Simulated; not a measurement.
**ZrF (quartet): B2PLYP, RPA-PBE over vertical spin and charge gaps, def2-SVP**

How well do these functionals follow the top wave-function level for ZrF (quartet) over vertical spin and charge gaps?

Method: def2-SVP, all electrons in the functionals, frozen cores in the correlation of double hybrids and RPA; program: unnamed code, Gaussian basis.

The runs, in order: B2PLYP, RPA-PBE, at charge 0, quartet; charge 0, doublet; charge 0, sextet; charge 1, triplet; charge 1, quintet.

27 further runs of the same task are left out: 12 for a known fault of the program, 6 that didn't finish, 9 set aside as unsound or not needed.

**1. What is computed**

The geometry is a PBE0/def2-TZVP stationary point (not a proven minimum). No spin-orbit coupling is included. Elements past krypton take def2 core potentials.

2 atoms, charge 0, spin multiplicity 4.

Atoms are counted from 1 here; the program's logs count them from 0.

Bond lengths: Zr1–F2 1.889 Å.

No dispersion term is added.

The geometry shown and the zero of energy belong to the point charge 0, quartet. The yardstick, UCCSD(T), and other wave-function levels (R restricted, U unrestricted, valence and pair active spaces) come from earlier runs.

**2. B2PLYP, charge 0, quartet**

in.yaml

```yaml
crystal:
  periodic: [false, false, false]
  atoms:
    - {symbol: Zr, position_ang: [0.000000, 0.000000, 0.000000]}
    - {symbol: F, position_ang: [0.000000, 0.000000, 1.888800]}
basis:
  gaussian: {orbitals: def2-SVP}
magnetization: {spin_polarized: true, initial_magnetization: 3}
hamiltonian: {xc: {name: B2PLYP}}
correlation: {electrons: outside_noble_gas}
```

The run is started by

```sh
dft run in.yaml --threads 1 --pin off --events-out ev --progress --plain --max-ram 2393MiB
```

Log:

```text
Functional definition: B2PLYP
  name "B2PLYP"
  cite "Grimme, J. Chem. Phys. 124, 034108 (2006) doi:10.1063/1.2148954"
  cite "Becke, Phys. Rev. A 38, 3098 (1988) doi:10.1103/PhysRevA.38.3098"
  cite "Lee, Yang & Parr, Phys. Rev. B 37, 785 (1988) doi:10.1103/PhysRevB.37.785"
  parameter a = 0.53
  parameter c = 0.27
  exchange = (1 - a)*b88_x + a*exact_x
  correlation = (1 - c)*lyp_c + c*(mp2_os + mp2_ss)
456 factors; integrals over basis functions are off by at most 8.1e-4 eV
mean field evaluation 1: about -3983.1623 eV, gradient 2.1e1 eV
mean field evaluation 2: about -3983.1914 eV, gradient 2.1e1 eV
mean field evaluation 4: about -3985.0180 eV, gradient 2.5e0 eV
mean field evaluation 8: about -3985.0948 eV, gradient 9.5e-2 eV
mean field evaluation 16: about -3985.0950 eV, gradient 3.0e-4 eV
mean field evaluation 32: about -3985.1318 eV, gradient 1.5e-1 eV
mean field evaluation 64: about -3985.1293 eV, gradient 6.5e-1 eV
mean field -3985.13295404 eV, -146.4509348409 hartree, gradient 7.0e-6 eV, S^2 3.752498; 8 other end points of the search recorded, 0 dependent functions left out
5 core orbitals not correlated: weight in the atoms' cores, before any rotation towards them, 0.761 or more for the frozen orbitals, at most 0.233 for the correlated occupied ones
reference -3985.13307331 eV, -146.4509392238 hartree; 7, 4 occupied and 33, 36 virtual orbitals, 456 factors
second order -7.76837832 eV of doubles, -0.00000000 eV of singles
Total energy: -3987.23053545 eV, -146.5280195360 hartree
```

Wall time 7.5 s (1 thread of Arm Neoverse V1, shared host).

From the report: ⟨S²⟩ of the determinant 3.752 (pure quartet: 3.75).

**3. B2PLYP, charge 0, doublet**

Edit in.yaml of step 2 so:

```diff
@@ -7,3 +7,3 @@
   gaussian: {orbitals: def2-SVP}
-magnetization: {spin_polarized: true, initial_magnetization: 3}
+magnetization: {spin_polarized: true, initial_magnetization: 1}
 hamiltonian: {xc: {name: B2PLYP}}
```

Same command.

Log:

```text
Functional definition: B2PLYP
  name "B2PLYP"
  cite "Grimme, J. Chem. Phys. 124, 034108 (2006) doi:10.1063/1.2148954"
  cite "Becke, Phys. Rev. A 38, 3098 (1988) doi:10.1103/PhysRevA.38.3098"
  cite "Lee, Yang & Parr, Phys. Rev. B 37, 785 (1988) doi:10.1103/PhysRevB.37.785"
  parameter a = 0.53
  parameter c = 0.27
  exchange = (1 - a)*b88_x + a*exact_x
  correlation = (1 - c)*lyp_c + c*(mp2_os + mp2_ss)
456 factors; integrals over basis functions are off by at most 8.1e-4 eV
mean field evaluation 1: about -3982.6909 eV, gradient 2.4e1 eV
mean field evaluation 2: about -3982.7095 eV, gradient 2.4e1 eV
mean field evaluation 4: about -3985.1120 eV, gradient 1.1e0 eV
mean field evaluation 8: about -3985.1563 eV, gradient 1.9e-1 eV
mean field evaluation 16: about -3985.1658 eV, gradient 2.7e-3 eV
mean field evaluation 32: about -3985.1752 eV, gradient 1.6e-2 eV
mean field evaluation 64: about -3985.1599 eV, gradient 2.6e-1 eV
mean field evaluation 96: about -3984.4178 eV, gradient 2.8e0 eV
mean field -3985.17527015 eV, -146.4524899291 hartree, gradient 2.9e-6 eV, S^2 1.021293; 9 other end points of the search recorded, 0 dependent functions left out
5 core orbitals not correlated: weight in the atoms' cores, before any rotation towards them, 0.835 or more for the frozen orbitals, at most 0.161 for the correlated occupied ones
reference -3985.17538889 eV, -146.4524942928 hartree; 6, 5 occupied and 34, 35 virtual orbitals, 456 factors
second order -8.42923198 eV of doubles, -0.00000000 eV of singles
Total energy: -3987.45128152 eV, -146.5361318045 hartree
```

Wall time 12 s (1 thread of Arm Neoverse V1, shared host).

From the report: ⟨S²⟩ of the determinant 1.021 (pure doublet: 0.75).

From charge 0, quartet: -0.221 eV.

**4. B2PLYP, charge 0, sextet**

Edit in.yaml of step 3 so:

```diff
@@ -7,3 +7,3 @@
   gaussian: {orbitals: def2-SVP}
-magnetization: {spin_polarized: true, initial_magnetization: 1}
+magnetization: {spin_polarized: true, initial_magnetization: 5}
 hamiltonian: {xc: {name: B2PLYP}}
```

The command is unchanged.

Log:

```text
Functional definition: B2PLYP
  name "B2PLYP"
  cite "Grimme, J. Chem. Phys. 124, 034108 (2006) doi:10.1063/1.2148954"
  cite "Becke, Phys. Rev. A 38, 3098 (1988) doi:10.1103/PhysRevA.38.3098"
  cite "Lee, Yang & Parr, Phys. Rev. B 37, 785 (1988) doi:10.1103/PhysRevB.37.785"
  parameter a = 0.53
  parameter c = 0.27
  exchange = (1 - a)*b88_x + a*exact_x
  correlation = (1 - c)*lyp_c + c*(mp2_os + mp2_ss)
456 factors; integrals over basis functions are off by at most 8.1e-4 eV
mean field evaluation 1: about -3974.2296 eV, gradient 2.0e1 eV
mean field evaluation 2: about -3974.2828 eV, gradient 2.0e1 eV
mean field evaluation 4: about -3976.7396 eV, gradient 2.0e0 eV
mean field evaluation 8: about -3976.8104 eV, gradient 3.6e-1 eV
mean field evaluation 16: about -3976.8252 eV, gradient 1.0e-2 eV
mean field evaluation 32: about -3976.8252 eV, gradient 6.8e-6 eV
mean field evaluation 64: about -3976.8465 eV, gradient 4.5e-1 eV
mean field evaluation 96: about -3976.9266 eV, gradient 5.5e-1 eV
mean field evaluation 128: about -3976.9501 eV, gradient 1.9e-1 eV
mean field evaluation 160: about -3976.8494 eV, gradient 2.8e0 eV
mean field -3976.96371471 eV, -146.1507208329 hartree, gradient 5.8e-9 eV, S^2 8.753268; 11 other end points of the search recorded, 0 dependent functions left out
5 core orbitals not correlated, not the lowest: weight in the atoms' cores, before any rotation towards them, 0.782 or more for the frozen orbitals, at most 0.199 for the correlated occupied ones
reference -3976.96382969 eV, -146.1507250583 hartree; 8, 3 occupied and 32, 37 virtual orbitals, 456 factors
second order -5.46116962 eV of doubles, -0.00000000 eV of singles
Total energy: -3978.43834549 eV, -146.2049125144 hartree
```

Run time: 42 s. Hardware: 1 thread of Arm Neoverse V1, shared host.

From the report: ⟨S²⟩ of the determinant 8.753 (pure sextet: 8.75).

From charge 0, quartet: +8.792 eV.

**5. B2PLYP, charge 1, triplet**

Edit in.yaml of step 4 so:

```diff
@@ -7,3 +7,4 @@
   gaussian: {orbitals: def2-SVP}
-magnetization: {spin_polarized: true, initial_magnetization: 5}
+total_charge: 1
+magnetization: {spin_polarized: true, initial_magnetization: 2}
 hamiltonian: {xc: {name: B2PLYP}}
```

Launched as before.

Log:

```text
Functional definition: B2PLYP
  name "B2PLYP"
  cite "Grimme, J. Chem. Phys. 124, 034108 (2006) doi:10.1063/1.2148954"
  cite "Becke, Phys. Rev. A 38, 3098 (1988) doi:10.1103/PhysRevA.38.3098"
  cite "Lee, Yang & Parr, Phys. Rev. B 37, 785 (1988) doi:10.1103/PhysRevB.37.785"
  parameter a = 0.53
  parameter c = 0.27
  exchange = (1 - a)*b88_x + a*exact_x
  correlation = (1 - c)*lyp_c + c*(mp2_os + mp2_ss)
456 factors; integrals over basis functions are off by at most 8.1e-4 eV
mean field evaluation 1: about -3963.5606 eV, gradient 6.2e1 eV
mean field evaluation 2: about -3963.6361 eV, gradient 6.2e1 eV
mean field evaluation 4: about -3976.6407 eV, gradient 1.1e1 eV
mean field evaluation 8: about -3977.6599 eV, gradient 7.2e-1 eV
mean field evaluation 16: about -3978.2194 eV, gradient 1.9e-2 eV
mean field evaluation 32: about -3978.7475 eV, gradient 1.8e-6 eV
mean field evaluation 64: about -3978.5348 eV, gradient 2.5e-1 eV
mean field evaluation 96: about -3856.0217 eV, gradient 7.2e1 eV
mean field -3978.74749878 eV, -146.2162736882 hartree, gradient 1.7e-6 eV, S^2 2.002581; 9 other end points of the search recorded, 0 dependent functions left out
5 core orbitals not correlated: weight in the atoms' cores, before any rotation towards them, 0.872 or more for the frozen orbitals, at most 0.124 for the correlated occupied ones
reference -3978.74763451 eV, -146.2162786764 hartree; 6, 4 occupied and 34, 36 virtual orbitals, 456 factors
second order -7.91717363 eV of doubles, -0.00000000 eV of singles
Total energy: -3980.88527139 eV, -146.2948353827 hartree
```

It took 11 s on 1 thread of Arm Neoverse V1, shared host.

From the report: ⟨S²⟩ of the determinant 2.003 (pure triplet: 2.00).

From charge 0, quartet: +6.345 eV.

**6. B2PLYP, charge 1, quintet**

Edit in.yaml of step 5 so:

```diff
@@ -8,3 +8,3 @@
 total_charge: 1
-magnetization: {spin_polarized: true, initial_magnetization: 2}
+magnetization: {spin_polarized: true, initial_magnetization: 4}
 hamiltonian: {xc: {name: B2PLYP}}
```

The command is unchanged.

Log:

```text
Functional definition: B2PLYP
  name "B2PLYP"
  cite "Grimme, J. Chem. Phys. 124, 034108 (2006) doi:10.1063/1.2148954"
  cite "Becke, Phys. Rev. A 38, 3098 (1988) doi:10.1103/PhysRevA.38.3098"
  cite "Lee, Yang & Parr, Phys. Rev. B 37, 785 (1988) doi:10.1103/PhysRevB.37.785"
  parameter a = 0.53
  parameter c = 0.27
  exchange = (1 - a)*b88_x + a*exact_x
  correlation = (1 - c)*lyp_c + c*(mp2_os + mp2_ss)
456 factors; integrals over basis functions are off by at most 8.1e-4 eV
mean field evaluation 1: about -3968.6578 eV, gradient 2.8e1 eV
mean field evaluation 2: about -3968.7641 eV, gradient 2.8e1 eV
mean field evaluation 4: about -3971.5011 eV, gradient 1.4e0 eV
mean field evaluation 8: about -3971.5331 eV, gradient 8.4e-2 eV
mean field evaluation 16: about -3971.5368 eV, gradient 2.1e-2 eV
mean field evaluation 32: about -3971.5370 eV, gradient 3.4e-6 eV
mean field evaluation 64: about -3972.1170 eV, gradient 8.7e-1 eV
mean field evaluation 96: about -3972.1265 eV, gradient 4.5e-3 eV
mean field evaluation 128: about -3972.1263 eV, gradient 7.4e-2 eV
mean field evaluation 160: about -3972.1268 eV, gradient 1.2e-6 eV
mean field -3972.12679466 eV, -145.9729672997 hartree, gradient 1.2e-6 eV, S^2 6.003430; 9 other end points of the search recorded, 0 dependent functions left out
5 core orbitals not correlated, not the lowest: weight in the atoms' cores, before any rotation towards them, 0.664 or more for the frozen orbitals, at most 0.327 for the correlated occupied ones
reference -3972.12692263 eV, -145.9729720025 hartree; 7, 3 occupied and 33, 37 virtual orbitals, 456 factors
second order -4.99665595 eV of doubles, -0.00000000 eV of singles
Total energy: -3973.47601974 eV, -146.0225504068 hartree
```

Wall time 45 s (1 thread of Arm Neoverse V1, shared host).

From the report: ⟨S²⟩ of the determinant 6.003 (pure quintet: 6.00).

From charge 0, quartet: +13.755 eV.

(Part 1 of 2 ends here.)
